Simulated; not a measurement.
**Sn2Te3O: further runs on a relaxed guess**

This session takes a relaxed cell of Sn2Te3O and sets out to compute bands, density of states and charges.

Computed with an electronic-structure code (DFT PBE, scalar-relativistic, plane waves, PAW, unless a step's input says otherwise).

3 further runs of the same task are left out: 1 that didn't finish, 2 set aside as unsound or not needed.

## 1. The starting structure

Symmetry: P4mm, No. 99, tetragonal system. The conventional cell has a = 4.261 Å, b = 4.261 Å, c = 10.154 Å, α = 90.00°, β = 90.00°, γ = 90.00°. Sn (site symmetry 4mm) is surrounded by 4 O at 3.09 Å and 5 Te at 3.32 to 3.41 Å. Sn (site symmetry 4mm) has 1 O at 1.98 Å as nearest neighbours. Te (site symmetry 2mm) has 4 Te at 3.01 Å and 2 Sn at 3.32 Å as nearest neighbours. Around Te (site symmetry 4mm) lie 5 Sn at 3.11 to 3.41 Å. O (site symmetry 4mm) has 1 Sn at 1.98 Å as nearest neighbours.

Structure file:

```
Sn Te O
1.0
     4.26121    0.00000    0.00000
     0.00000    4.26121    0.00000
     0.00000    0.00000   10.15387
Sn Te O
2 3 1
Direct
  0.50000 0.50000 0.69387
  0.00000 0.00000 0.43235
  0.50000 0.00000 0.94424
  0.00000 0.50000 0.94424
  0.50000 0.50000 0.35758
  0.00000 0.00000 0.62773
```

It is the end of an earlier relaxation with the same method, from a database cell with other species swapped in; it is a trial structure. At a tolerance of 0.05 Å it has space group P4mm (No. 99); it has 30.73 Å³/atom, an uncorrected energy of -0.24 eV/atom over the elements.

## 2. Bands, states and charges

The input, input.yaml:

```yaml
crystal:
  lattice:
    - [4.2612149849, 0.0, 0.0]
    - [0.0, 4.2612149849, 0.0]
    - [0.0, 0.0, 10.1538685425]
  atoms:
    - { symbol: Sn, position: [0.5, 0.5, 0.6938702506] }
    - { symbol: Sn, position: [0.0, 0.0, 0.4323475081] }
    - { symbol: Te, position: [0.5, 0.0, 0.9442359536] }
    - { symbol: Te, position: [0.0, 0.5, 0.9442359536] }
    - { symbol: Te, position: [0.5, 0.5, 0.3575784629] }
    - { symbol: O, position: [0.0, 0.0, 0.6277309113] }
basis:
  ecutwfc: 420
kpoints:
  mp_grid: { grid: [10, 10, 4] }
  band_path:
    path:
      - [[0.0, 0.0, 0.0], [0.0, 0.5, 0.0], [0.5, 0.5, 0.0], [0.0, 0.0, 0.0], [0.0, 0.0, 0.5], [0.0, 0.5, 0.5], [0.5, 0.5, 0.5], [0.0, 0.0, 0.5]]
      - [[0.0, 0.5, 0.0], [0.0, 0.5, 0.5]]
      - [[0.5, 0.5, 0.0], [0.5, 0.5, 0.5]]
    npoints: 14
hamiltonian:
  xc: pbe
scf:
  occupations: { method: gaussian, width: 0.1 }
  n_extra_bands: 15
output:
  forces: true
  stress: true
  eigenvalues: true
  populations: true
  dos: { projected: true, de: 0.02, nscf_kmesh: { grid: [12, 12, 5] } }
  bader: true
  write_density: true
  write_potential: true
  elf: true
  volumetric_format: npy
```

On the command line:

```console
> dft run input.yaml --threads 1 --pin off --max-ram 2560MiB --backend cpu --events-out ev --progress --plain --runs-dir out
```

Log:

```text
Warning: RAYON_NUM_THREADS=1 ignored (pool sized by the plan → 1); use --threads N
scf.n_extra_bands = 15 over 41 filled bands (N_el = 82.0): the run solves 56 bands
Engine: dft, x86_64-unknown-linux-gnu
Pseudopotentials: kind: paw
Pseudopotential: Sn, paw, valence charge 14, recommended cutoff 420 eV (normal), Sn.paw
Pseudopotential: Te, paw, valence charge 16, recommended cutoff 420 eV (normal), Te.paw
Pseudopotential: O, paw, valence charge 6, recommended cutoff 420 eV (normal), O.paw
Functional definition: PBE
  parameter kappa = 0.804
  parameter beta = 0.06672455060314922
  exchange = pbe_x(kappa = kappa, mu = beta*pi^2/3)
  correlation = pbe_c(beta = beta)
Crystal: 6 atoms, lattice volume = 184.373 Å³
Basis set: ecut = 420 eV, 3585 PW (Γ), exchange–correlation on 60×60×144 points (8 copies of the dense FFT grid, shifted against one another)
Bands: 56, of which v1, the nominal top of the filled ones, is band 41 counted from 1 (40 counted from 0)
Symmetry: 8 space group operations
Space group: P4mm (ITA 99), of the structure as read, at distance tolerance 5.7e-5 Å
k-points: 63 of 400 (time reversal used)
Non-local potential: Sn, projectors of the file, l = 0: 2, l = 1: 2, l = 2: 2, l = 3: 2
Non-local potential: Te, projectors of the file, l = 0: 2, l = 1: 2, l = 2: 2, l = 3: 2
Non-local potential: O, projectors of the file, l = 0: 2, l = 1: 2, l = 2: 1
PAW form: soft (Blöchl's): semilocal exchange-correlation on the pseudo side does not see the compensation charge
PAW one-centre angular grid: Sn, 590 points (default); XC on 64 Gauss nodes
PAW one-centre angular grid: Te, 590 points (default); XC on 64 Gauss nodes
PAW one-centre angular grid: O, 110 points (default); XC on 64 Gauss nodes
Initial density: superposition of atomic densities (neutral atoms: chi_scale 0, normalization atom), corrected by the library's trained network
Initial wavefunctions: pseudopotential atomic-orbital guess
Functional: x = pbe(κ = 0.804, μ = 0.2195149727645171), c = pbe(β = 0.06672455060314922)
SCF iter   1: F=—  HF=-33554.781212 eV  |F-HF|=—  |Δ(HF+E_count)|=         —  Δρ=3.94e-3  dr2=2.88e-1  ethr=1.77e-3  ⟨swp⟩=8.9  Hψ=17248  notcnv=0  defer=115
preconditioner: auto → LDOS  [metal: Δε(μ)=0.113 eV  Ē_g=9.618 eV  σ=0.100 eV  W_gap=0.47  n_scr=46 (ndim 8)  ℏωp=15.0 eV  f_vac=0.093  D(μ)=1.49/eV (n_scr^D=2)  β→1.0]
SCF iter   2: F=—  HF=-33555.296155 eV  |F-HF|=—  |Δ(HF+E_count)|=   5.15e-1  Δρ=1.63e-2  dr2=6.33e0  ethr=3.51e-4  ⟨swp⟩=3.0  Hψ=6645  notcnv=0  defer=450  recentre
SCF iter   3: F=—  HF=-33554.746513 eV  |F-HF|=—  |Δ(HF+E_count)|=   5.50e-1  Δρ=2.29e-3  dr2=1.01e-1  ethr=3.51e-4  ⟨swp⟩=3.0  Hψ=6451  notcnv=0  defer=251
SCF iter   4: F=—  HF=-33554.738168 eV  |F-HF|=—  |Δ(HF+E_count)|=   8.34e-3  Δρ=1.44e-3  dr2=8.13e-3  ethr=1.23e-4  ⟨swp⟩=1.2  Hψ=3941  notcnv=0  defer=380
SCF iter   5: F=—  HF=-33554.737602 eV  |F-HF|=—  |Δ(HF+E_count)|=   5.66e-4  Δρ=3.97e-4  dr2=3.69e-3  ethr=9.91e-6  ⟨swp⟩=2.0  Hψ=3380  notcnv=0  defer=380
SCF iter   6: F=—  HF=-33554.737416 eV  |F-HF|=—  |Δ(HF+E_count)|=   1.85e-4  Δρ=1.97e-4  dr2=8.23e-4  ethr=4.50e-6  ⟨swp⟩=1.0  Hψ=3054  notcnv=0  defer=380
SCF iter   7: F=—  HF=-33554.737358 eV  |F-HF|=—  |Δ(HF+E_count)|=   5.83e-5  Δρ=5.11e-5  dr2=2.89e-5  ethr=1.00e-6  ⟨swp⟩=1.0  Hψ=3054  notcnv=0  defer=380
SCF iter   8: F=—  HF=-33554.737169 eV  |F-HF|=—  |Δ(HF+E_count)|=   1.89e-4  Δρ=1.30e-5  dr2=5.47e-7  ethr=3.52e-8  ⟨swp⟩=2.0  Hψ=3610  notcnv=0  defer=417
SCF iter   9: F=—  HF=-33554.737169 eV  |F-HF|=—  |Δ(HF+E_count)|=   3.22e-8  Δρ=7.25e-6  dr2=6.82e-7  ethr=1.22e-10  ⟨swp⟩=17.9  Hψ=29004  notcnv=0
SCF iter  10: F=—  HF=-33554.737169 eV  |F-HF|=—  |Δ(HF+E_count)|=   4.26e-8  Δρ=2.94e-6  dr2=1.72e-7  ethr=6.67e-10  ⟨swp⟩=1.0  Hψ=3055  notcnv=0
SCF iter  11: F=-33554.737169 eV  HF=-33554.737169 eV  |F-HF|=6.54e-9  |Δ(HF+E_count)|=   9.93e-9  Δρ=7.28e-7  dr2=7.23e-9  ethr=1.22e-10  ⟨swp⟩=8.5  Hψ=17660  notcnv=0
SCF 1 converged in 11 iterations: F = -33554.737169 eV  dr2 = 7.23e-9
NSCF: frozen V_eff on 129 k-points
NSCF: frozen V_eff on 84 k-points
SCF converged after 11 iterations
Free energy (F): -33554.737169 eV
Harris-Foulkes:  -33554.737169 eV  (|F-HF|=6.54e-9)
Internal energy: -33554.725179 eV  (E = F + TS)
E sigma→0 (E₀):  -33554.731174 eV
Entropy (-TS):   -0.011990 eV (-1.998 meV/atom)
Fermi energy:    7.688201 eV
--- Per-component energies (eV) ---
  E_band       = -1093.687367
  E_kinetic    = 1082.186965
  E_local      = -7102.441561  (includes V_loc(G=0)·N_el)
  E_nonlocal   = -948.153719
  E_hartree    = 4174.362494
  E_xc         = -1210.499114
  E_vxc        = -596.130180  (∫ρ·V_xc dr)
  E_paw        = -22412.505051  (= ΣΔE_a)
  E_vpaw       = -1877.874815  (= ΣTr[D̂ρ^β])
  E_aug_tail   = 0.001764  (compensation charges beyond the density's cutoff)
  E_ewald      = -7137.676957
  E_smearing   = -0.011990  (= −TS)
  E_closure    = -0.000000  (closes the sum)
  Σ components = -33554.737169   (vs F -33554.737169, Δ=0.00e0)
--- Forces (eV/Å), atoms counted from 1 ---
  atom   1  Sn     0.00000000     0.00000000     0.00172246
  atom   2  Sn    -0.00000000     0.00000000    -0.00051197
  atom   3  Te    -0.00000000     0.00000000    -0.00052641
  atom   4  Te     0.00000000     0.00000000    -0.00052641
  atom   5  Te    -0.00000000     0.00000000     0.00007974
  atom   6  O     -0.00000000     0.00000000    -0.00026917
  max |Σ_I F_I| component: 3.18e-5 eV/Å
--- Stress (GPa, compression-positive) ---
        0.005443       0.000000       0.000000
        0.000000       0.005443       0.000000
        0.000000       0.000000       0.003265
  P = ⅓ Tr σ = 0.0047 GPa (0.047 kbar)
--- Band table (eV; the first three rows and the last of 63) ---
  k-point 0: bands = ["-29.6050", "-29.5514", "-29.4858", "-29.4299", "-29.3817", "-29.3817", "-29.3527", "-29.3518", "-29.3518", "-29.2883", "-29.1287", "-29.1282", "-29.0335", "-29.0335", "-29.0035", "-14.2712", "-14.2500", "-14.2500", "-14.2494", "-14.2442", "-13.9680", "-13.8292", "-13.8240", "-13.6948", "-13.6948", "-9.3125", "-5.8284", "-4.0199", "-0.6600", "0.5066", "2.0076", "3.4965", "3.4965", "4.3904", "4.7187", "4.7187", "5.4956", "5.8666", "5.9144", "5.9144", "7.9956", "9.5550", "10.0176", "10.0176", "10.9477", "10.9477", "11.3031", "11.5119", "12.5914", "12.5914", "12.6232", "13.2846", "14.6744", "15.0308", "15.2513", "15.2513"]
  k-point 1: bands = ["-29.6050", "-29.5514", "-29.4859", "-29.4299", "-29.3817", "-29.3817", "-29.3527", "-29.3518", "-29.3518", "-29.2883", "-29.1287", "-29.1282", "-29.0335", "-29.0335", "-29.0035", "-14.2712", "-14.2500", "-14.2500", "-14.2494", "-14.2442", "-13.9680", "-13.8292", "-13.8240", "-13.6948", "-13.6948", "-9.3125", "-5.8288", "-4.0196", "-0.6600", "0.5244", "1.9992", "3.4990", "3.4990", "4.1558", "4.7095", "4.7095", "5.6626", "5.9234", "5.9234", "6.1190", "7.9940", "9.2990", "10.0216", "10.0216", "10.9513", "10.9513", "11.1403", "11.3293", "12.5340", "12.5740", "12.5740", "14.0473", "14.4720", "14.9212", "14.9212", "15.0319"]
  k-point 2: bands = ["-29.6050", "-29.5514", "-29.4859", "-29.4299", "-29.3817", "-29.3817", "-29.3527", "-29.3518", "-29.3518", "-29.2883", "-29.1287", "-29.1282", "-29.0335", "-29.0335", "-29.0035", "-14.2712", "-14.2500", "-14.2500", "-14.2494", "-14.2442", "-13.9680", "-13.8292", "-13.8240", "-13.6948", "-13.6948", "-9.3124", "-5.8292", "-4.0193", "-0.6600", "0.5428", "1.9901", "3.5014", "3.5014", "3.9885", "4.7003", "4.7003", "5.7026", "5.9322", "5.9322", "6.4827", "7.9923", "8.9741", "10.0257", "10.0257", "10.8779", "10.9550", "10.9550", "11.3566", "12.5557", "12.5557", "12.6341", "14.3058", "14.3432", "14.7400", "14.7400", "15.0329"]
  k-point 62: bands = ["-29.5309", "-29.5309", "-29.5160", "-29.5160", "-29.3862", "-29.3837", "-29.3509", "-29.3478", "-29.3075", "-29.3075", "-29.1291", "-29.1262", "-29.0338", "-29.0338", "-29.0025", "-14.2578", "-14.2544", "-14.2544", "-14.2534", "-14.2414", "-13.9560", "-13.8445", "-13.8081", "-13.6984", "-13.6984", "-9.2158", "-3.3101", "-3.3101", "-2.8623", "0.3493", "1.3372", "1.8278", "2.6727", "2.9230", "2.9230", "4.5817", "4.5817", "5.2260", "5.9352", "6.0043", "6.0043", "9.7215", "10.1449", "10.1449", "11.8559", "11.8559", "11.8670", "12.0263", "12.3547", "12.5378", "13.4917", "15.3055", "15.3055", "16.5389", "16.5389", "16.9388"]
--- Löwdin populations: 6 sites ---
  site symbol       q [e]
     0     Sn     13.4800
     1     Sn     13.4825
     2     Te     15.9457
     3     Te     15.9457
     4     Te     16.0801
     5      O      6.7929
  spilling = 0.003331 (of n_electrons = 82.000000)
--- Bader charges: 6 sites ---
  site symbol  charge [e]  shift [e]
     0     Sn      0.9576     0.0000
     1     Sn      0.9761     0.0040
     2     Te     -0.1297     0.0000
     3     Te     -0.1297     0.0000
     4     Te     -0.5142     0.0000
     5      O     -1.1600     0.0040
  estimated error of the sums over rays = 2.6e-4 e
```

Wall time 2 min (1 thread of AMD EPYC 9R45 (Zen 5), shared host); peak memory 1.1 GiB.

By site:

| atom | Löwdin electrons | Bader charge (e) | Bader volume (Å³) |
| --- | --- | --- | --- |
| Sn1 | 13.48 | +0.96 | 26.1 |
| Sn2 | 13.48 | +0.98 | 25.6 |
| Te3 | 15.95 | -0.13 | 35.2 |
| Te4 | 15.95 | -0.13 | 35.2 |
| Te5 | 16.08 | -0.51 | 43.2 |
| O6 | 6.79 | -1.16 | 18.5 |

The Löwdin counts miss 0.27 of the 82 electrons, which the atomic orbitals do not span, so they are no charges.

bands.tsv at the labelled points (eV, zero at the Fermi level; the bands nearest the Fermi level):

```
point  band 38  band 39  band 40  band 41  band 42  band 43  band 44  band 45
    Γ    -1.82    -1.77    -1.77     0.31     1.87     2.33     2.33     3.26
    X    -1.72    -1.55    -1.10    -1.07    -1.04     1.03     1.22     1.71
    M    -2.43    -1.54    -1.54    -1.47     1.43     2.63     2.63     3.40
    Γ    -1.82    -1.77    -1.77     0.31     1.87     2.33     2.33     3.26
    Z    -1.76    -1.76    -1.21     0.30     1.29     2.34     2.34     3.19
    R    -1.72    -1.26    -1.11    -1.07    -0.81     0.59     1.25     1.81
    A    -2.46    -1.75    -1.68    -1.68     2.03     2.46     2.46     4.17
    Z    -1.76    -1.76    -1.21     0.30     1.29     2.34     2.34     3.19
    X    -1.72    -1.55    -1.10    -1.07    -1.04     1.03     1.22     1.71
    R    -1.72    -1.26    -1.11    -1.07    -0.81     0.59     1.25     1.81
    M    -2.43    -1.54    -1.54    -1.47     1.43     2.63     2.63     3.40
    A    -2.46    -1.75    -1.68    -1.68     2.03     2.46     2.46     4.17
```

States per cell in windows of 1 eV, from dos.tsv and pdos.tsv (zero at the Fermi level):

```csv
from,to,total,Sn 5s,Sn 5p,Te 5p,O 2p
-8,-7,1.16,0.72,0.03,0.28,0.08
-7,-6,2.66,1.66,0.05,0.47,0.23
-6,-5,0.80,0.15,0.04,0.50,0.05
-5,-4,2.05,0.07,0.36,1.38,0.17
-4,-3,3.61,0.07,0.80,1.84,0.76
-3,-2,5.94,0.18,0.96,2.51,2.06
-2,-1,5.34,0.28,0.38,3.15,1.36
-1,0,2.43,0.18,0.24,1.69,0.19
0,1,1.64,0.19,0.24,1.02,0.08
1,2,2.67,0.03,1.32,0.94,0.11
2,3,5.02,0.05,2.94,1.27,0.31
3,4,3.86,0.08,1.63,1.24,0.19
4,5,3.26,0.02,1.29,0.76,0.14
5,6,1.86,0.01,0.31,0.08,0.05
```

A further 58 or so states lie below the table's range.

Density in a lattice plane of the grid's cell (edges 4.26 and 10.15 Å, at 0.000 of the third edge), which holds Sn and Te and O.

Ten even steps from '0' (0.01 e/Å³) to '9' (16.70 e/Å³):
```
0000494000
0000242000
0000000000
0000000000
0000000000
0000000000
3100000001
3100000001
0000000000
1000000000
8300000003
5200000002
0000000000
0000000000
0000000000
0000000000
0000000000
0000000000
0000000000
0000121000
```
Columns run along the first of these edges and rows up along the second, over one cell in 10 and 20 even steps from the bottom left corner. Atoms in the plane (fractional): Sn at (0.00, 0.43), Te at (0.50, 0.94), O at (0.00, 0.63).

ELF in the same plane.

Ten even steps from ' ' (0.00) to '@' (0.81):
```
  ::++++  ::  ++++::
  ..++++--..--++++..
    ==##########==  
    ..==%%%%%%==..  
--::    ..::..    ::
@@@@++..      ..++@@
**@@@@--      --@@@@
**@@%%--      --%%@@
##**==..      ..==**
..::::::      ::::::
    ----..  ..----  
  ..----..  ..----..
======--..  ..--====
****==..      ..==**
--::..          ..::
                    
        ..::..      
    ..**%%@@%%**..  
    ==%%%%%%%%%%==  
  ..****==::==****..
```
Columns run along the first of these edges and rows up along the second, over one cell in 10 and 20 even steps from the bottom left corner. Atoms in the plane (fractional): Sn at (0.00, 0.43), Te at (0.50, 0.94), O at (0.00, 0.63).

Both are smooth fields of the valence electrons: close to the nuclei they are not physical.

Maxima of ELF outside the ion cores: 0.84 in the shell around O, 0.6 Å from O; 0.83 beside Te, off the lines to its neighbours, 1.4 Å from Te; 0.55 beside Sn, off the lines to its neighbours, 1.4 Å from Sn.

(Part 1 of 2 ends here.)
